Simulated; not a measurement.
# C₄O₄Ru: a spread of methods and bases

How do the results and run time of C₄O₄Ru respond when the settings are drawn wide?

Method: the settings change from run to run; program: unnamed code, Gaussian basis.

## (1) The geometry

The structure was relaxed beforehand with PBE0-D4 in a triple-zeta def2 set. Ru takes a core potential in def2 sets; no spin-orbit term is included.

SMILES `[O+]#[C][Ru-4]([C]#[O+])([C]#[O+])[C]#[O+]`, 9 atoms, charge 0, spin multiplicity 1.

Atoms are counted from 1 here; the program's logs count them from 0.

Bond lengths: O1–C2 1.141 Å, C2–Ru3 1.900 Å, Ru3–C4 1.934 Å, Ru3–C6 1.934 Å, Ru3–C8 1.900 Å, C4–O5 1.134 Å, C6–O7 1.134 Å, C8–O9 1.141 Å. Angles: O1–C2–Ru3 169.1°, C2–Ru3–C4 92.1°, C2–Ru3–C6 92.1°, C2–Ru3–C8 138.6°, C4–Ru3–C6 168.2°, C4–Ru3–C8 92.1°, C6–Ru3–C8 92.1°, Ru3–C4–O5 175.5°, Ru3–C6–O7 175.5°, Ru3–C8–O9 169.1°.

## (2) RPA/def2-TZVP

Set apart from the defaults: correlated electrons set to all, the search for lower states set to full.

in.yaml

```yaml
crystal:
  periodic: [false, false, false]
  atoms:
    - {symbol: O, position_ang: [2.346194, -1.196734, -1.251001]}
    - {symbol: C, position_ang: [1.445323, -0.568935, -0.941770]}
    - {symbol: Ru, position_ang: [-0.083915, 0.239379, -0.155130]}
    - {symbol: C, position_ang: [-1.282116, -0.703800, -1.344822]}
    - {symbol: O, position_ang: [-2.002044, -1.178894, -2.081110]}
    - {symbol: C, position_ang: [1.001596, 1.504002, 0.826242]}
    - {symbol: O, position_ang: [1.605798, 2.309056, 1.348697]}
    - {symbol: C, position_ang: [-1.233863, -0.034223, 1.332656]}
    - {symbol: O, position_ang: [-1.796982, -0.369851, 2.266239]}
basis:
  gaussian: {orbitals: def2-TZVP}
hamiltonian: {xc: {name: HF}}
correlation: {method: rpa, electrons: all}
scf: {lower_state_search: full}
```

On the command line:

```
$ dft run in.yaml --threads 4 --pin off --events-out ev --progress --plain --max-ram 11315MiB
```

The program printed:

```text
Functional definition: HF
  name "HF"
  cite "Fock, Z. Phys. 61, 126 (1930) doi:10.1007/BF01340294"
  parent pbe
  exchange = exact_x
  correlation = 0
1989 factors; integrals over basis functions are off by at most 5.7e-4 eV
mean field evaluation 1: about -14829.0381 eV, gradient 6.3e1 eV
mean field evaluation 2: about -14829.8169 eV, gradient 6.4e1 eV
mean field evaluation 4: about -14837.3213 eV, gradient 1.6e1 eV
mean field evaluation 8: about -14837.8628 eV, gradient 1.5e0 eV
mean field evaluation 16: about -14837.8725 eV, gradient 2.4e-6 eV
mean field evaluation 32: about -14832.6511 eV, gradient 4.1e-1 eV
mean field evaluation 64: about -14829.8753 eV, gradient 1.8e0 eV
mean field -14837.87245341 eV, -545.2817551915 hartree, gradient 2.5e-6 eV, S^2 0.000000; 6 other end points of the search recorded, 0 dependent functions left out
reference -14837.87245341 eV, -545.2817551915 hartree; 36, 36 occupied and 252, 252 virtual orbitals, 1989 factors
Total energy: -14903.07340325 eV, -547.6778459035 hartree
```

Wall time 46 s (4 threads of Intel Xeon at 2.50GHz, shared host); peak memory 0.94 GiB.

## (3) B3LYP/def2-SVP

Set apart from the defaults: a grid of angular degree 11, D4 dispersion.

Changes to in.yaml since step 2:

```diff
@@ -13,5 +13,4 @@
 basis:
-  gaussian: {orbitals: def2-TZVP}
-hamiltonian: {xc: {name: HF}}
-correlation: {method: rpa, electrons: all}
-scf: {lower_state_search: full}
+  gaussian: {orbitals: def2-SVP, final_grid: {core_spheres: 5, valence_spheres: 4, degree: 11}}
+hamiltonian: {xc: {name: B3LYP}, dispersion: d4}
+output: {forces: true}
```

Same command.

The program printed, shortened:

```text
Functional definition: B3LYP
  name "B3LYP"
  cite "Stephens, Devlin, Chabalowski & Frisch, J. Phys. Chem. 98, 11623 (1994) doi:10.1021/j100096a001"
  cite "Becke, Phys. Rev. A 38, 3098 (1988) doi:10.1103/PhysRevA.38.3098"
  cite "Lee, Yang & Parr, Phys. Rev. B 37, 785 (1988) doi:10.1103/PhysRevB.37.785"
  cite "Vosko, Wilk & Nusair, Can. J. Phys. 58, 1200 (1980) doi:10.1139/p80-159"
[...]
1428 factors; integrals over basis functions are off by at most 7.1e-4 eV
[...]
mean field -14911.52589667 eV, -547.9884693074 hartree, gradient 3.4e-5 eV, S^2 0.000000; 0 other end points of the search recorded, 0 dependent functions left out
[...]
reference -14911.52618530 eV, -547.9884799142 hartree; 36, 36 occupied and 107, 107 virtual orbitals, 1428 factors
Total energy: -14912.02508656 eV, -548.0068141973 hartree
Atom 0 at     2.346194    -1.196734    -1.251001 Å, force     0.772296    -0.583408    -0.219156 eV/Å
Atom 1 at     1.445323    -0.568935    -0.941770 Å, force    -0.323950     0.348919    -0.013859 eV/Å
Atom 2 at    -0.083915     0.239379    -0.155130 Å, force    -0.053705     0.153488    -0.099541 eV/Å
Atom 3 at    -1.282116    -0.703800    -1.344822 Å, force     0.371731     0.239777     0.381747 eV/Å
Atom 4 at    -2.002044    -1.178894    -2.081110 Å, force    -0.699415    -0.450392    -0.718085 eV/Å
Atom 5 at     1.001596     1.504002     0.826242 Å, force    -0.309189    -0.418575    -0.265773 eV/Å
Atom 6 at     1.605798     2.309056     1.348697 Å, force     0.581141     0.787593     0.499399 eV/Å
Atom 7 at    -1.233863    -0.034223     1.332656 Å, force     0.109707     0.262264    -0.382031 eV/Å
Atom 8 at    -1.796982    -0.369851     2.266239 Å, force    -0.448616    -0.339666     0.817299 eV/Å
Dipole moment:    -0.051698     0.147495    -0.095586 e Å
```

It took 4.8 s on 4 threads of Intel Xeon at 2.50GHz, shared host; peak memory 0.38 GiB.

Largest force 1.099 eV/Å, dipole 0.88 D.

## (4) PBE0/def2-SVPD

Set apart from the defaults: D4 dispersion.

Changes to in.yaml since step 3:

```diff
@@ -13,4 +13,3 @@
 basis:
-  gaussian: {orbitals: def2-SVP, final_grid: {core_spheres: 5, valence_spheres: 4, degree: 11}}
-hamiltonian: {xc: {name: B3LYP}, dispersion: d4}
-output: {forces: true}
+  gaussian: {orbitals: def2-SVPD}
+hamiltonian: {xc: {name: PBE0}, dispersion: d4}
```

Launched as before.

The program printed:

```text
Functional definition: PBE0
  name "PBE0"
  cite "Adamo & Barone, J. Chem. Phys. 110, 6158 (1999) doi:10.1063/1.478522"
  cite "Perdew, Burke & Ernzerhof, Phys. Rev. Lett. 77, 3865 (1996) doi:10.1103/PhysRevLett.77.3865"
  parent pbe
  parameter a = 0.25
  parameter kappa = 0.804
  parameter beta = 0.06672455060314922
  exchange = (1 - a)*pbe_x(kappa = kappa, mu = beta*pi^2/3) + a*exact_x
  correlation = pbe_c(beta = beta)
1756 factors; their error is unknown
mean field evaluation 1: about -14889.6870 eV, gradient 6.6e1 eV
mean field evaluation 2: about -14866.1118 eV, gradient 1.3e2 eV
mean field evaluation 4: about -14896.9040 eV, gradient 1.6e1 eV
mean field evaluation 8: about -14897.4593 eV, gradient 2.7e-1 eV
mean field evaluation 16: about -14897.4594 eV, gradient 5.4e-5 eV
mean field -14897.45944860 eV, -547.4715368755 hartree, gradient 5.4e-5 eV, S^2 0.000000; 0 other end points of the search recorded, 0 dependent functions left out
reference -14897.45950083 eV, -547.4715387948 hartree; 36, 36 occupied and 170, 170 virtual orbitals, 1756 factors
Total energy: -14897.72516765 eV, -547.4813018702 hartree
```

Run time: 7.5 s. Hardware: 4 threads of Intel Xeon at 2.50GHz, shared host; peak memory 0.55 GiB.

## (5) B97/def2-TZVPD

Changes to in.yaml since step 4:

```diff
@@ -13,3 +13,4 @@
 basis:
-  gaussian: {orbitals: def2-SVPD}
-hamiltonian: {xc: {name: PBE0}, dispersion: d4}
+  gaussian: {orbitals: def2-TZVPD}
+hamiltonian: {xc: {name: B97}}
+output: {forces: true}
```

Launched as before.

The program printed, shortened:

```text
Functional definition: B97
  name "B97"
  cite "Becke, J. Chem. Phys. 107, 8554 (1997) doi:10.1063/1.475007"
[...]
      + integral(e_c_pw_opposite_spin*poly(b97_u_opposite, cos0, cos1, cos2))
1810 factors; their error is unknown
[...]
mean field -14922.14029465 eV, -548.3785412383 hartree, gradient 3.1e-5 eV, S^2 0.000000; 0 other end points of the search recorded, 0 dependent functions left out
[...]
reference -14922.14034405 eV, -548.3785430540 hartree; 36, 36 occupied and 312, 312 virtual orbitals, 1810 factors
Total energy: -14922.14034405 eV, -548.3785430540 hartree
Atom 0 at     2.346194    -1.196734    -1.251001 Å, force     0.495130    -0.347531    -0.167463 eV/Å
Atom 1 at     1.445323    -0.568935    -0.941770 Å, force    -0.219123     0.207002     0.020155 eV/Å
Atom 2 at    -0.083915     0.239379    -0.155130 Å, force    -0.027345     0.078290    -0.050808 eV/Å
Atom 3 at    -1.282116    -0.703800    -1.344822 Å, force     0.196849     0.138541     0.199558 eV/Å
Atom 4 at    -2.002044    -1.178894    -2.081110 Å, force    -0.398442    -0.262693    -0.407699 eV/Å
Atom 5 at     1.001596     1.504002     0.826242 Å, force    -0.169854    -0.216001    -0.149251 eV/Å
Atom 6 at     1.605798     2.309056     1.348697 Å, force     0.334280     0.445652     0.288984 eV/Å
Atom 7 at    -1.233863    -0.034223     1.332656 Å, force     0.096095     0.143999    -0.247427 eV/Å
Atom 8 at    -1.796982    -0.369851     2.266239 Å, force    -0.307591    -0.187260     0.513951 eV/Å
Dipole moment:    -0.061998     0.176880    -0.114626 e Å
```

Run time: 37 s. Hardware: 4 threads of Intel Xeon at 2.50GHz, shared host; peak memory 1.6 GiB.

Largest force 0.628 eV/Å, dipole 1.06 D.

## (6) PBE-QIDH/def2-TZVP

This run has unrestricted orbitals.

Changes to in.yaml since step 5:

```diff
@@ -13,4 +13,4 @@
 basis:
-  gaussian: {orbitals: def2-TZVPD}
-hamiltonian: {xc: {name: B97}}
-output: {forces: true}
+  gaussian: {orbitals: def2-TZVP}
+magnetization: {spin_polarized: true, initial_magnetization: 0}
+hamiltonian: {xc: {name: PBE-QIDH}}
```

Same command.

The program printed, shortened:

```text
Functional definition: PBE-QIDH
  name "PBE-QIDH"
  cite "Brémond, Sancho-García, Pérez-Jiménez & Adamo, J. Chem. Phys. 141, 031101 (2014) doi:10.1063/1.4890314"
  cite "Perdew, Burke & Ernzerhof, Phys. Rev. Lett. 77, 3865 (1996) doi:10.1103/PhysRevLett.77.3865"
[...]
1989 factors; integrals over basis functions are off by at most 5.7e-4 eV
[...]
mean field -14885.70685845 eV, -547.0396371534 hartree, gradient 4.9e-6 eV, S^2 0.000000; 4 other end points of the search recorded, 0 dependent functions left out
8 core orbitals not correlated: weight in the atoms' cores, before any rotation towards them, 1.000 or more for the frozen orbitals, at most 0.000 for the correlated occupied ones
reference -14885.70687468 eV, -547.0396377499 hartree; 28, 28 occupied and 252, 252 virtual orbitals, 1989 factors
second order -65.18641406 eV of doubles, -0.00000000 eV of singles
Total energy: -14907.43567936 eV, -547.8381565938 hartree
```

Wall time 60 s (4 threads of Intel Xeon at 2.50GHz, shared host); peak memory 1.2 GiB.

⟨S²⟩ 0.000.

## (7) SPW92/STO-3G

Set apart from the defaults: unrestricted orbitals, atoms shaken by 0.03 Å, the search for lower states set to light.

in.yaml

```yaml
crystal:
  periodic: [false, false, false]
  atoms:
    - {symbol: O, position_ang: [2.337485, -1.227709, -1.247791]}
    - {symbol: C, position_ang: [1.366784, -0.602998, -0.963706]}
    - {symbol: Ru, position_ang: [-0.140262, 0.196817, -0.169107]}
    - {symbol: C, position_ang: [-1.304777, -0.687741, -1.371169]}
    - {symbol: O, position_ang: [-1.984548, -1.206494, -2.054390]}
    - {symbol: C, position_ang: [0.996191, 1.520421, 0.876877]}
    - {symbol: O, position_ang: [1.584884, 2.342000, 1.327438]}
    - {symbol: C, position_ang: [-1.199380, 0.017739, 1.322762]}
    - {symbol: O, position_ang: [-1.716775, -0.422657, 2.265136]}
basis:
  gaussian: {orbitals: STO-3G}
magnetization: {spin_polarized: true, initial_magnetization: 0}
hamiltonian: {xc: {name: SPW92}}
scf: {lower_state_search: light}
output: {forces: true}
```

The command is unchanged.

The program printed, shortened:

```text
Functional definition: SPW92
  name "SPW92"
  cite "Dirac, Proc. Camb. Phil. Soc. 26, 376 (1930) doi:10.1017/S0305004100016108"
  cite "Slater, Phys. Rev. 81, 385 (1951) doi:10.1103/PhysRev.81.385"
  cite "Perdew & Wang, Phys. Rev. B 45, 13244 (1992) doi:10.1103/PhysRevB.45.13244"
[...]
915 factors; integrals over basis functions are off by at most 5.4e-4 eV
[...]
mean field -131664.28365060 eV, -4838.5731789027 hartree, gradient 4.9e-6 eV, S^2 0.000000; 5 other end points of the search recorded, 0 dependent functions left out
[...]
reference -131664.28366941 eV, -4838.5731795939 hartree; 50, 50 occupied and 17, 17 virtual orbitals, 915 factors
Total energy: -131664.28366941 eV, -4838.5731795939 hartree
Atom 0 at     2.337485    -1.227709    -1.247791 Å, force     2.700469    -1.770593    -0.838782 eV/Å
Atom 1 at     1.366784    -0.602998    -0.963706 Å, force    -6.251551     3.193212     3.209717 eV/Å
Atom 2 at    -0.140262     0.196817    -0.169107 Å, force     1.829817    -0.651441     1.115630 eV/Å
Atom 3 at    -1.304777    -0.687741    -1.371169 Å, force    13.086296    10.461617    13.523558 eV/Å
Atom 4 at    -1.984548    -1.206494    -2.054390 Å, force   -11.166296    -8.431376   -11.417141 eV/Å
Atom 5 at     0.996191     1.520421     0.876877 Å, force   -10.423990   -13.429048    -9.015671 eV/Å
Atom 6 at     1.584884     2.342000     1.327438 Å, force     7.997705    11.159535     6.346413 eV/Å
Atom 7 at    -1.199380     0.017739     1.322762 Å, force     5.346367     1.855443    -8.800880 eV/Å
Atom 8 at    -1.716775    -0.422657     2.265136 Å, force    -3.118818    -2.387349     5.877155 eV/Å
Dipole moment:     0.031584     0.264973    -0.055252 e Å
```

Run time: 5.5 s. Hardware: 4 threads of Intel Xeon at 2.50GHz, shared host.

Largest force 21.531 eV/Å, dipole 1.31 D, ⟨S²⟩ 0.000.

## (8) r2SCANh/cc-pVTZ-DK

Options: atoms shaken by 0.15 Å, D3(BJ) with three-body dispersion.

in.yaml

```yaml
crystal:
  periodic: [false, false, false]
  atoms:
    - {symbol: O, position_ang: [2.333794, -1.085824, -1.154852]}
    - {symbol: C, position_ang: [1.375010, -0.290757, -0.873362]}
    - {symbol: Ru, position_ang: [0.024970, 0.275116, -0.404930]}
    - {symbol: C, position_ang: [-1.425166, -0.544465, -1.000611]}
    - {symbol: O, position_ang: [-2.051843, -1.178306, -2.105382]}
    - {symbol: C, position_ang: [0.876236, 1.664170, 0.664431]}
    - {symbol: O, position_ang: [1.463585, 2.157597, 1.075392]}
    - {symbol: C, position_ang: [-1.216661, -0.052798, 1.248015]}
    - {symbol: O, position_ang: [-1.842759, -0.494511, 2.469306]}
basis:
  gaussian: {orbitals: cc-pVTZ-DK}
hamiltonian: {xc: {name: r2SCANh}, dispersion: d3bjatm}
output: {forces: true}
```

Launched as before.

The program printed, shortened:

```text
Functional definition: r2SCANh
  name "r2SCANh"
  cite "Bursch, Neugebauer, Ehlert & Grimme, J. Chem. Phys. 156, 134105 (2022) doi:10.1063/5.0086040"
  cite "Furness, Kaplan, Ning, Perdew & Sun, J. Phys. Chem. Lett. 11, 8208 (2020) doi:10.1021/acs.jpclett.0c02405"
  cite "Furness, Kaplan, Ning, Perdew & Sun, J. Phys. Chem. Lett. 11, 9248 (2020) doi:10.1021/acs.jpclett.0c03077"
  parent r2scan
[...]
1972 factors; their error is unknown
[...]
mean field -135602.86802970 eV, -4983.3134851661 hartree, gradient 1.3e-5 eV, S^2 0.000000; 0 other end points of the search recorded, 0 dependent functions left out
[...]
reference -135602.86805252 eV, -4983.3134860050 hartree; 50, 50 occupied and 267, 267 virtual orbitals, 1972 factors
Total energy: -135602.96354939 eV, -4983.3169954501 hartree
Relativity: scalar
Atom 0 at     2.333794    -1.085824    -1.154852 Å, force    -4.327154     4.812554     1.702560 eV/Å
Atom 1 at     1.375010    -0.290757    -0.873362 Å, force    17.843783   -12.843913    -7.611224 eV/Å
Atom 2 at     0.024970     0.275116    -0.404930 Å, force   -14.258686     9.727171    11.361460 eV/Å
Atom 3 at    -1.425166    -0.544465    -1.000611 Å, force    -6.316062    -9.110846   -14.030727 eV/Å
Atom 4 at    -2.051843    -1.178306    -2.105382 Å, force     3.585937     5.306512     9.641641 eV/Å
Atom 5 at     0.876236     1.664170     0.664431 Å, force   -52.573430   -45.062652   -38.833233 eV/Å
Atom 6 at     1.463585     2.157597     1.075392 Å, force    54.585582    46.943808    39.430856 eV/Å
Atom 7 at    -1.216661    -0.052798     1.248015 Å, force    -4.130622    -3.473727     8.987632 eV/Å
Atom 8 at    -1.842759    -0.494511     2.469306 Å, force     5.590651     3.701092   -10.648964 eV/Å
Dipole moment:     0.158873     1.143150     0.354895 e Å
```

Run time: 41 s. Hardware: 4 threads of Intel Xeon at 2.50GHz, shared host; peak memory 1.5 GiB.

Largest force 82.086 eV/Å, dipole 5.80 D.

## (9) RPBE/def2-TZVPD

This run has coordinates scaled by 1.25.

in.yaml

```yaml
crystal:
  periodic: [false, false, false]
  atoms:
    - {symbol: O, position_ang: [2.932743, -1.495918, -1.563752]}
    - {symbol: C, position_ang: [1.806654, -0.711169, -1.177212]}
    - {symbol: Ru, position_ang: [-0.104894, 0.299224, -0.193913]}
    - {symbol: C, position_ang: [-1.602645, -0.879750, -1.681028]}
    - {symbol: O, position_ang: [-2.502556, -1.473617, -2.601388]}
    - {symbol: C, position_ang: [1.251995, 1.880003, 1.032803]}
    - {symbol: O, position_ang: [2.007247, 2.886320, 1.685871]}
    - {symbol: C, position_ang: [-1.542329, -0.042779, 1.665820]}
    - {symbol: O, position_ang: [-2.246228, -0.462314, 2.832798]}
basis:
  gaussian: {orbitals: def2-TZVPD}
hamiltonian: {xc: {name: RPBE}}
output: {forces: true}
```

The command is unchanged.

The program printed, shortened:

```text
Functional definition: RPBE
  name "RPBE"
  cite "Hammer, Hansen & Nørskov, Phys. Rev. B 59, 7413 (1999) doi:10.1103/PhysRevB.59.7413"
  cite "Perdew, Burke & Ernzerhof, Phys. Rev. Lett. 77, 3865 (1996) doi:10.1103/PhysRevLett.77.3865"
[...]
1786 factors; their error is unknown
[...]
mean field -14915.93370549 eV, -548.1504532936 hartree, gradient 1.6e-5 eV, S^2 0.000000; 2 other end points of the search recorded, 0 dependent functions left out
[...]
reference -14915.93380264 eV, -548.1504568638 hartree; 36, 36 occupied and 312, 312 virtual orbitals, 1786 factors
Total energy: -14915.93380264 eV, -548.1504568638 hartree
Atom 0 at     2.932743    -1.495918    -1.563752 Å, force    -9.141172     6.344639     3.163870 eV/Å
Atom 1 at     1.806654    -0.711169    -1.177212 Å, force     6.614724    -4.951084    -1.923339 eV/Å
Atom 2 at    -0.104894     0.299224    -0.193913 Å, force     0.493470    -1.407907     0.912190 eV/Å
Atom 3 at    -1.602645    -0.879750    -1.681028 Å, force    -5.698947    -3.539289    -5.880274 eV/Å
Atom 4 at    -2.502556    -1.473617    -2.601388 Å, force     7.561911     5.002522     7.730813 eV/Å
Atom 5 at     1.251995     1.880003     1.032803 Å, force     4.666772     6.482199     3.973298 eV/Å
Atom 6 at     2.007247     2.886320     1.685871 Å, force    -6.352776    -8.449971    -5.496701 eV/Å
Atom 7 at    -1.542329    -0.042779     1.665820 Å, force    -3.877309    -2.857225     6.983568 eV/Å
Atom 8 at    -2.246228    -0.462314     2.832798 Å, force     5.733328     3.376115    -9.463424 eV/Å
Dipole moment:    -0.090183     0.257283    -0.166730 e Å
```

Run time: 20 s. Hardware: 4 threads of Intel Xeon at 2.50GHz, shared host; peak memory 0.7 GiB.

Largest force 11.915 eV/Å, dipole 1.53 D.

## (10) All runs side by side

```csv
level,charge,multiplicity,geometry,functions,energy (eV),time
RPA/def2-TZVP,0,1,relaxed,288,-14903.073,46 s
B3LYP/def2-SVP,0,1,relaxed,143,-14912.025,4.8 s
PBE0/def2-SVPD,0,1,relaxed,206,-14897.725,7.5 s
B97/def2-TZVPD,0,1,relaxed,348,-14922.140,37 s
PBE-QIDH/def2-TZVP,0,1,relaxed,288,-14907.436,60 s
SPW92/STO-3G,0,1,shaken,67,-131664.284,5.5 s
r2SCANh/cc-pVTZ-DK,0,1,shaken,317,-135602.964,41 s
RPBE/def2-TZVPD,0,1,scaled,348,-14915.934,20 s
```

## (11) What came out

| quantity | value |
| --- | --- |
| runs | 8 |
| quickest | B3LYP/def2-SVP, 4.8 s |
| slowest | PBE-QIDH/def2-TZVP, 60 s |
| spread of total energies, same state and geometry | 24.4 eV |
| dipole, same state and geometry | 0.88 to 1.06 D |

**Reading.** PBE-QIDH/def2-TZVP took 13 times as long as B3LYP/def2-SVP. The jobs differ in tasks and options as well as level. At the PBE0-D4/def2-TZVP geometry and in the same state, the sound runs without point charges leave forces up to 1.10 eV/Å (B3LYP/def2-SVP), against 82.1 eV/Å where the atoms were moved.
